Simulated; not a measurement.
# BGeH₄+ (singlet): one geometry, many settings

What do other methods and options give for BGeH₄+ (singlet) at this geometry, and how long do they take?

Program: an electronic-structure code, Gaussian basis. Level of theory: the settings change from run to run. These are calculated values, not measurements.

10 further runs of the same task are left out: 5 that didn't finish, 5 set aside as unsound or not needed.

## Step 1: What is computed

The geometry is a PBE0/def2-TZVP stationary point (not a proven minimum) of the parent state, kept for this charge and spin. No spin-orbit coupling is included. The filled d shell of Ge may be among the frozen orbitals whatever the setting's name suggests; the logs give the count.

6 atoms, charge 1, spin multiplicity 1.

Atoms are counted from 1 here; the program's logs count them from 0.

Bond lengths: Ge1–B2 1.974 Å, Ge1–H3 1.536 Å, Ge1–H4 1.536 Å, B2–H5 1.193 Å, B2–H6 1.193 Å. Angles: B2–Ge1–H3 125.2°, B2–Ge1–H4 125.2°, H3–Ge1–H4 109.7°, Ge1–B2–H5 119.1°, Ge1–B2–H6 119.1°, H5–B2–H6 121.9°.

Geometry (Å):

```xyz
6
charge 1, multiplicity 1
Ge    0.0000    0.0000    0.2823
B     0.0000    0.0000   -1.6912
H     0.0000    1.2553    1.1670
H     0.0000   -1.2553    1.1670
H     0.0000    1.0424   -2.2706
H     0.0000   -1.0424   -2.2706
```

## Step 2: HF/STO-3G

Contents of in.yaml:

```yaml
crystal:
  periodic: [false, false, false]
  atoms:
    - {symbol: Ge, position_ang: [0.000000, 0.000000, 0.282333]}
    - {symbol: B, position_ang: [0.000000, 0.000000, -1.691224]}
    - {symbol: H, position_ang: [0.000000, 1.255258, 1.166980]}
    - {symbol: H, position_ang: [0.000000, -1.255258, 1.166980]}
    - {symbol: H, position_ang: [0.000000, 1.042369, -2.270633]}
    - {symbol: H, position_ang: [0.000000, -1.042369, -2.270633]}
basis:
  gaussian: {orbitals: STO-3G}
total_charge: 1
magnetization: {spin_polarized: false}
hamiltonian: {xc: hf}
accuracy: high
output: {orbitals: {seedname: orbitals}}
```

Run with:

```
> dft run in.yaml --threads 1 --pin off --events-out ev --progress --plain --max-ram 2393MiB
```

Log:

```text
Functional definition: HF
  name "HF"
  cite "Fock, Z. Phys. 61, 126 (1930) doi:10.1007/BF01340294"
  parent pbe
  exchange = exact_x
  correlation = 0
402 factors; integrals over basis functions are off by at most 6.7e-9 eV
mean field evaluation 1: about -56549.7589 eV, gradient 1.2e1 eV
mean field evaluation 2: about -56549.7677 eV, gradient 1.1e1 eV
mean field evaluation 4: about -56550.4449 eV, gradient 3.2e-1 eV
mean field evaluation 8: about -56550.4450 eV, gradient 2.2e-7 eV
mean field -56550.44496447 eV, -2078.1905211759 hartree, gradient 3.2e-8 eV, S^2 0.000000; 0 other end points of the search recorded, 0 dependent functions left out
reference -56550.44496447 eV, -2078.1905211759 hartree; 20, 20 occupied and 7, 7 virtual orbitals, 402 factors
Total energy: -56550.44496447 eV, -2078.1905211759 hartree
```

Run time: 0.18 s. Hardware: 1 thread of Arm Neoverse V1, shared host.

## Step 3: HF/cc-pVDZ

Edit in.yaml of step 2 so:

```diff
@@ -10,7 +10,6 @@
 basis:
-  gaussian: {orbitals: STO-3G}
+  gaussian: {orbitals: cc-pVDZ}
 total_charge: 1
 magnetization: {spin_polarized: false}
-hamiltonian: {xc: hf}
-accuracy: high
+hamiltonian: {xc: hf, pseudopotentials: {relativity: scalar}}
 output: {orbitals: {seedname: orbitals}}
```

Launched as before.

Log:

```text
Functional definition: HF
  name "HF"
  cite "Fock, Z. Phys. 61, 126 (1930) doi:10.1007/BF01340294"
  parent pbe
  exchange = exact_x
  correlation = 0
630 factors; integrals over basis functions are off by at most 1.1e-3 eV
mean field evaluation 1: about -57663.7249 eV, gradient 1.3e1 eV
mean field evaluation 2: about -57663.7486 eV, gradient 1.3e1 eV
mean field evaluation 4: about -57664.5081 eV, gradient 7.2e-1 eV
mean field evaluation 8: about -57664.5100 eV, gradient 7.9e-5 eV
mean field -57664.50999480 eV, -2119.1316559001 hartree, gradient 7.9e-5 eV, S^2 0.000000; 0 other end points of the search recorded, 0 dependent functions left out
reference -57664.50999480 eV, -2119.1316559001 hartree; 20, 20 occupied and 41, 41 virtual orbitals, 630 factors
Total energy: -57664.50999480 eV, -2119.1316559001 hartree
Relativity: scalar
```

Run time: 0.63 s. Hardware: 1 thread of Arm Neoverse V1, shared host.

## Step 4: HF/cc-pVDZ

Edit in.yaml of step 3 so:

```diff
@@ -13,3 +13,3 @@
 magnetization: {spin_polarized: false}
-hamiltonian: {xc: hf, pseudopotentials: {relativity: scalar}}
+hamiltonian: {xc: hf}
 output: {orbitals: {seedname: orbitals}}
```

Same command.

Log:

```text
Functional definition: HF
  name "HF"
  cite "Fock, Z. Phys. 61, 126 (1930) doi:10.1007/BF01340294"
  parent pbe
  exchange = exact_x
  correlation = 0
630 factors; integrals over basis functions are off by at most 1.1e-3 eV
mean field evaluation 1: about -57197.8050 eV, gradient 1.3e1 eV
mean field evaluation 2: about -57197.8295 eV, gradient 1.3e1 eV
mean field evaluation 4: about -57198.5903 eV, gradient 7.4e-1 eV
mean field evaluation 8: about -57198.5927 eV, gradient 8.1e-5 eV
mean field -57198.59267773 eV, -2102.0095103080 hartree, gradient 8.1e-5 eV, S^2 0.000000; 0 other end points of the search recorded, 0 dependent functions left out
reference -57198.59267773 eV, -2102.0095103080 hartree; 20, 20 occupied and 41, 41 virtual orbitals, 630 factors
Total energy: -57198.59267773 eV, -2102.0095103080 hartree
```

Wall time 0.6 s (1 thread of Arm Neoverse V1, shared host).

## Step 5: CCSD on RHF/6-31G

Edit in.yaml of step 4 so:

```diff
@@ -10,6 +10,6 @@
 basis:
-  gaussian: {orbitals: cc-pVDZ}
+  gaussian: {orbitals: 6-31G}
 total_charge: 1
 magnetization: {spin_polarized: false}
-hamiltonian: {xc: hf}
-output: {orbitals: {seedname: orbitals}}
+correlation: {method: ccsd, electrons: outside_noble_gas}
+output: {forces: true}
```

The command is unchanged.

Log, shortened:

```text
Functional definition: HF
  name "HF"
  cite "Fock, Z. Phys. 61, 126 (1930) doi:10.1007/BF01340294"
  parent pbe
[...]
504 factors; integrals over basis functions are off by at most 4.4e-4 eV
[...]
mean field -57189.65318950 eV, -2101.6809901748 hartree, gradient 8.7e-7 eV, S^2 0.000000; 0 other end points of the search recorded, 0 dependent functions left out
15 core orbitals not correlated: weight in the atoms' cores, before any rotation towards them, 0.998 or more for the frozen orbitals, at most 0.001 for the correlated occupied ones
reference -57189.65318950 eV, -2101.6809901748 hartree; 5, 5 occupied and 26, 26 virtual orbitals, 504 factors
second order -2.45326552 eV of doubles, -0.00000000 eV of singles
cycle   1  -2.99141808 eV  change   -5.4e-1 eV  update   5.6e-2
[...]
cycle   9  -3.22882610 eV  change    4.2e-6 eV  update   4.4e-6
[...]
Total energy: -57192.88201559 eV, -2101.7996473453 hartree
Atom 0 at     0.000000     0.000000     0.282333 Å, force    -0.000000    -0.000000     2.625946 eV/Å
Atom 1 at     0.000000     0.000000    -1.691224 Å, force    -0.000000     0.000000    -2.749048 eV/Å
Atom 2 at     0.000000     1.255258     1.166980 Å, force     0.000000     0.263906     0.040900 eV/Å
Atom 3 at     0.000000    -1.255258     1.166980 Å, force     0.000000    -0.263906     0.040900 eV/Å
Atom 4 at     0.000000     1.042369    -2.270633 Å, force     0.000000     0.022622     0.020651 eV/Å
Atom 5 at     0.000000    -1.042369    -2.270633 Å, force    -0.000000    -0.022622     0.020651 eV/Å
Dipole moment:    -0.000000     0.000000    -0.074612 e Å
```

It took 1.2 s on 1 thread of Arm Neoverse V1, shared host.

From the report: correlation -3.2288 eV; T1 0.007; largest double amplitude 0.04.

## Step 6: MP2 on RHF/cc-pVDZ

Edit in.yaml of step 5 so:

```diff
@@ -10,6 +10,6 @@
 basis:
-  gaussian: {orbitals: 6-31G}
+  gaussian: {orbitals: cc-pVDZ}
 total_charge: 1
 magnetization: {spin_polarized: false}
-correlation: {method: ccsd, electrons: outside_noble_gas}
+correlation: {method: mp2, electrons: outside_noble_gas}
 output: {forces: true}
```

Launched as before.

Log, shortened:

```text
Functional definition: HF
  name "HF"
  cite "Fock, Z. Phys. 61, 126 (1930) doi:10.1007/BF01340294"
  parent pbe
[...]
630 factors; integrals over basis functions are off by at most 1.1e-3 eV
[...]
mean field -57198.59267773 eV, -2102.0095103080 hartree, gradient 9.8e-7 eV, S^2 0.000000; 0 other end points of the search recorded, 0 dependent functions left out
15 core orbitals not correlated: weight in the atoms' cores, before any rotation towards them, 0.999 or more for the frozen orbitals, at most 0.000 for the correlated occupied ones
reference -57198.59267773 eV, -2102.0095103080 hartree; 5, 5 occupied and 41, 41 virtual orbitals, 630 factors
second order -4.09551681 eV of doubles, -0.00000000 eV of singles
[...]
Total energy: -57202.68819454 eV, -2102.1600177745 hartree
Atom 0 at     0.000000     0.000000     0.282333 Å, force     0.000000     0.000000     2.910699 eV/Å
Atom 1 at     0.000000     0.000000    -1.691224 Å, force     0.000000    -0.000000    -2.616274 eV/Å
Atom 2 at     0.000000     1.255258     1.166980 Å, force    -0.000000    -0.007918    -0.168502 eV/Å
Atom 3 at     0.000000    -1.255258     1.166980 Å, force    -0.000000     0.007918    -0.168502 eV/Å
Atom 4 at     0.000000     1.042369    -2.270633 Å, force    -0.000000     0.083864     0.021289 eV/Å
Atom 5 at     0.000000    -1.042369    -2.270633 Å, force    -0.000000    -0.083864     0.021289 eV/Å
Dipole moment:    -0.000000     0.000000    -0.071962 e Å
```

Wall time 1.3 s (1 thread of Arm Neoverse V1, shared host).

## Step 7: CISD/cc-pVDZ

Edit in.yaml of step 6 so:

```diff
@@ -12,4 +12,3 @@
 total_charge: 1
-magnetization: {spin_polarized: false}
-correlation: {method: mp2, electrons: outside_noble_gas}
+correlation: {active_space: {ras: {orbitals: [10, 0, 41], electrons: 20, max_holes: 2, max_particles: 2}, fixed_orbitals: true}}
 output: {forces: true}
```

Same command.

Log, shortened:

```text
Functional definition: HF
  name "HF"
  cite "Fock, Z. Phys. 61, 126 (1930) doi:10.1007/BF01340294"
  parent pbe
[...]
630 factors; integrals over basis functions are off by at most 1.1e-3 eV
[...]
mean field -57198.59267773 eV, -2102.0095103080 hartree, gradient 9.8e-7 eV, S^2 0.000000; 0 other end points of the search recorded, 0 dependent functions left out
reference -57198.59267773 eV, -2102.0095103080 hartree; 20, 20 occupied and 41, 41 virtual orbitals, 630 factors
state -57203.87399576 eV, -2102.2035951657 hartree
[...]
Total energy: -57203.87399576 eV, -2102.2035951657 hartree
Atom 0 at     0.000000     0.000000     0.282333 Å, force    -0.000000     0.000000     2.917512 eV/Å
Atom 1 at     0.000000     0.000000    -1.691224 Å, force     0.000000     0.000000    -2.562755 eV/Å
Atom 2 at     0.000000     1.255258     1.166980 Å, force     0.000000    -0.065014    -0.206132 eV/Å
Atom 3 at     0.000000    -1.255258     1.166980 Å, force    -0.000000     0.065014    -0.206132 eV/Å
Atom 4 at     0.000000     1.042369    -2.270633 Å, force    -0.000000     0.079224     0.028754 eV/Å
Atom 5 at     0.000000    -1.042369    -2.270633 Å, force    -0.000000    -0.079224     0.028754 eV/Å
Dipole moment:    -0.000000     0.000000    -0.071244 e Å
```

It took 7.5 s on 1 thread of Arm Neoverse V1, shared host; peak memory 0.27 GiB.

From the report: 64,231 determinants.

## Step 8: HF/cc-pVDZ

Edit in.yaml of step 7 so:

```diff
@@ -10,5 +10,8 @@
 basis:
-  gaussian: {orbitals: cc-pVDZ}
+  gaussian: {orbitals: cc-pVDZ, fitting: {mean_field: def2-universal-jkfit}}
 total_charge: 1
-correlation: {active_space: {ras: {orbitals: [10, 0, 41], electrons: 20, max_holes: 2, max_particles: 2}, fixed_orbitals: true}}
-output: {forces: true}
+magnetization: {spin_polarized: true, initial_magnetization: 0}
+hamiltonian: {xc: hf}
+accuracy: high
+scf: {lower_state_search: light}
+output: {orbitals: {seedname: orbitals}}
```

The command is unchanged.

Log:

```text
Functional definition: HF
  name "HF"
  cite "Fock, Z. Phys. 61, 126 (1930) doi:10.1007/BF01340294"
  parent pbe
  exchange = exact_x
  correlation = 0
413 factors; integrals over basis functions are off by at most 3.5e-1 eV
mean field evaluation 1: about -57197.8304 eV, gradient 9.2e0 eV
mean field evaluation 2: about -57198.5437 eV, gradient 2.2e0 eV
mean field evaluation 4: about -57198.5917 eV, gradient 6.2e-2 eV
mean field -57198.59171908 eV, -2102.0094750782 hartree, gradient 8.5e-9 eV, S^2 0.000000; 0 other end points of the search recorded, 0 dependent functions left out
reference -57198.59171908 eV, -2102.0094750782 hartree; 20, 20 occupied and 41, 41 virtual orbitals, 413 factors
Total energy: -57198.59171908 eV, -2102.0094750782 hartree
```

It took 0.42 s on 1 thread of Arm Neoverse V1, shared host.

From the report: ⟨S²⟩ of the determinant 0.000 (pure singlet: 0.00).

## Step 9: CCSD on RHF/cc-pVDZ

Edit in.yaml of step 8 so:

```diff
@@ -10,8 +10,6 @@
 basis:
-  gaussian: {orbitals: cc-pVDZ, fitting: {mean_field: def2-universal-jkfit}}
+  gaussian: {orbitals: cc-pVDZ}
 total_charge: 1
-magnetization: {spin_polarized: true, initial_magnetization: 0}
-hamiltonian: {xc: hf}
+magnetization: {spin_polarized: false}
+correlation: {method: ccsd, electrons: outside_noble_gas}
 accuracy: high
-scf: {lower_state_search: light}
-output: {orbitals: {seedname: orbitals}}
```

The command is unchanged.

Log, shortened:

```text
Functional definition: HF
  name "HF"
  cite "Fock, Z. Phys. 61, 126 (1930) doi:10.1007/BF01340294"
  parent pbe
[...]
1350 factors; integrals over basis functions are off by at most 4.6e-9 eV
[...]
mean field -57198.59276512 eV, -2102.0095135194 hartree, gradient 8.4e-9 eV, S^2 0.000000; 0 other end points of the search recorded, 0 dependent functions left out
15 core orbitals not correlated: weight in the atoms' cores, before any rotation towards them, 0.999 or more for the frozen orbitals, at most 0.000 for the correlated occupied ones
reference -57198.59276512 eV, -2102.0095135194 hartree; 5, 5 occupied and 41, 41 virtual orbitals, 1350 factors
second order -4.09555719 eV of doubles, -0.00000000 eV of singles
cycle   1  -4.87524050 eV  change   -7.8e-1 eV  update   6.2e-2
[...]
cycle  20  -5.15818469 eV  change   4.9e-10 eV  update  6.0e-10
Total energy: -57203.75094981 eV, -2102.1990733105 hartree
```

Run time: 2.4 s. Hardware: 1 thread of Arm Neoverse V1, shared host.

From the report: correlation -5.1582 eV; T1 0.008; largest double amplitude 0.04.

## Step 10: CCSD on UHF/cc-pVDZ

Edit in.yaml of step 9 so:

```diff
@@ -12,4 +12,4 @@
 total_charge: 1
-magnetization: {spin_polarized: false}
-correlation: {method: ccsd, electrons: outside_noble_gas}
-accuracy: high
+magnetization: {spin_polarized: true, initial_magnetization: 0}
+correlation: {method: ccsd, electrons: valence}
+output: {forces: true}
```

Launched as before.

Log, shortened:

```text
Functional definition: HF
  name "HF"
  cite "Fock, Z. Phys. 61, 126 (1930) doi:10.1007/BF01340294"
  parent pbe
[...]
630 factors; integrals over basis functions are off by at most 1.1e-3 eV
[...]
mean field -57198.59267773 eV, -2102.0095103080 hartree, gradient 2.7e-6 eV, S^2 0.000000; 1 other end points of the search recorded, 0 dependent functions left out
determinant -57198.59267773 eV, -2102.0095103080 hartree, with singles and doubles -57204.27870037 eV, -2102.2184677860 hartree
determinant -57195.39493402 eV, -2101.8919953941 hartree, with singles and doubles -57201.18412300 eV, -2102.1047441652 hartree
10 core orbitals not correlated: weight in the atoms' cores, before any rotation towards them, 1.000 or more for the frozen orbitals, at most 0.000 for the correlated occupied ones
reference -57198.59267773 eV, -2102.0095103080 hartree; 10, 10 occupied and 41, 41 virtual orbitals, 630 factors
second order -4.63274217 eV of doubles, -0.00000000 eV of singles
cycle   1  -5.68595394 eV  change    6.9e-5 eV  update   1.8e-4
[...]
cycle   6  -5.68594407 eV  change   -2.0e-6 eV  update   8.1e-7
[...]
Total energy: -57204.27862180 eV, -2102.2184648984 hartree
Atom 0 at     0.000000     0.000000     0.282333 Å, force     0.000000     0.000000     2.847539 eV/Å
Atom 1 at     0.000000     0.000000    -1.691224 Å, force     0.000000    -0.000000    -2.507412 eV/Å
Atom 2 at     0.000000     1.255258     1.166980 Å, force    -0.000000    -0.001057    -0.157166 eV/Å
Atom 3 at     0.000000    -1.255258     1.166980 Å, force    -0.000000     0.001057    -0.157166 eV/Å
Atom 4 at     0.000000     1.042369    -2.270633 Å, force    -0.000000     0.152115    -0.012897 eV/Å
Atom 5 at     0.000000    -1.042369    -2.270633 Å, force    -0.000000    -0.152115    -0.012897 eV/Å
Dipole moment:    -0.000000     0.000000    -0.070707 e Å
```

Run time: 12 s. Hardware: 1 thread of Arm Neoverse V1, shared host; peak memory 0.25 GiB.

From the report: ⟨S²⟩ of the determinant 0.000 (pure singlet: 0.00); correlation -5.6859 eV; T1 0.007; largest double amplitude 0.04.

## Step 11: All runs side by side

Where basis and cores are those of an earlier RCCSDT(Q)/cc-pVDZ run (-57203.8743 eV), and the state is the same kind, the miss against it is given.

```csv
level,correlated,functions,energy (eV),from RCCSDT(Q) (meV),time
HF/STO-3G,,27,-56550.4450,,0.18 s
HF/cc-pVDZ (relativity set),,61,-57664.5100,,0.63 s
HF/cc-pVDZ,,61,-57198.5927,5281.6,0.6 s
CCSD on RHF/6-31G,outside noble gas,46,-57192.8820,,1.2 s
MP2 on RHF/cc-pVDZ,outside noble gas,61,-57202.6882,1186.1,1.3 s
CISD/cc-pVDZ,valence,61,-57203.8740,,7.5 s
HF/cc-pVDZ,,61,-57198.5917,5282.5,0.42 s
CCSD on RHF/cc-pVDZ,outside noble gas,61,-57203.7509,123.3,2.4 s
CCSD on UHF/cc-pVDZ,valence,61,-57204.2786,,12 s
```

## Step 12: What came out

| quantity | value |
| --- | --- |
| runs | 9 |
| quickest | HF/STO-3G, 0.18 s |
| slowest | CCSD on UHF/cc-pVDZ, 12 s |

Total energies in different bases, with other cores or another treatment of relativity can't be set against each other. CCSD on UHF/cc-pVDZ took 64 times as long as HF/STO-3G; the jobs differ in more than the method. Among the correlated runs with a miss given, it spans +123 to +1186 meV. Hartree-Fock, CASSCF and CASCI lack dynamic correlation by design.
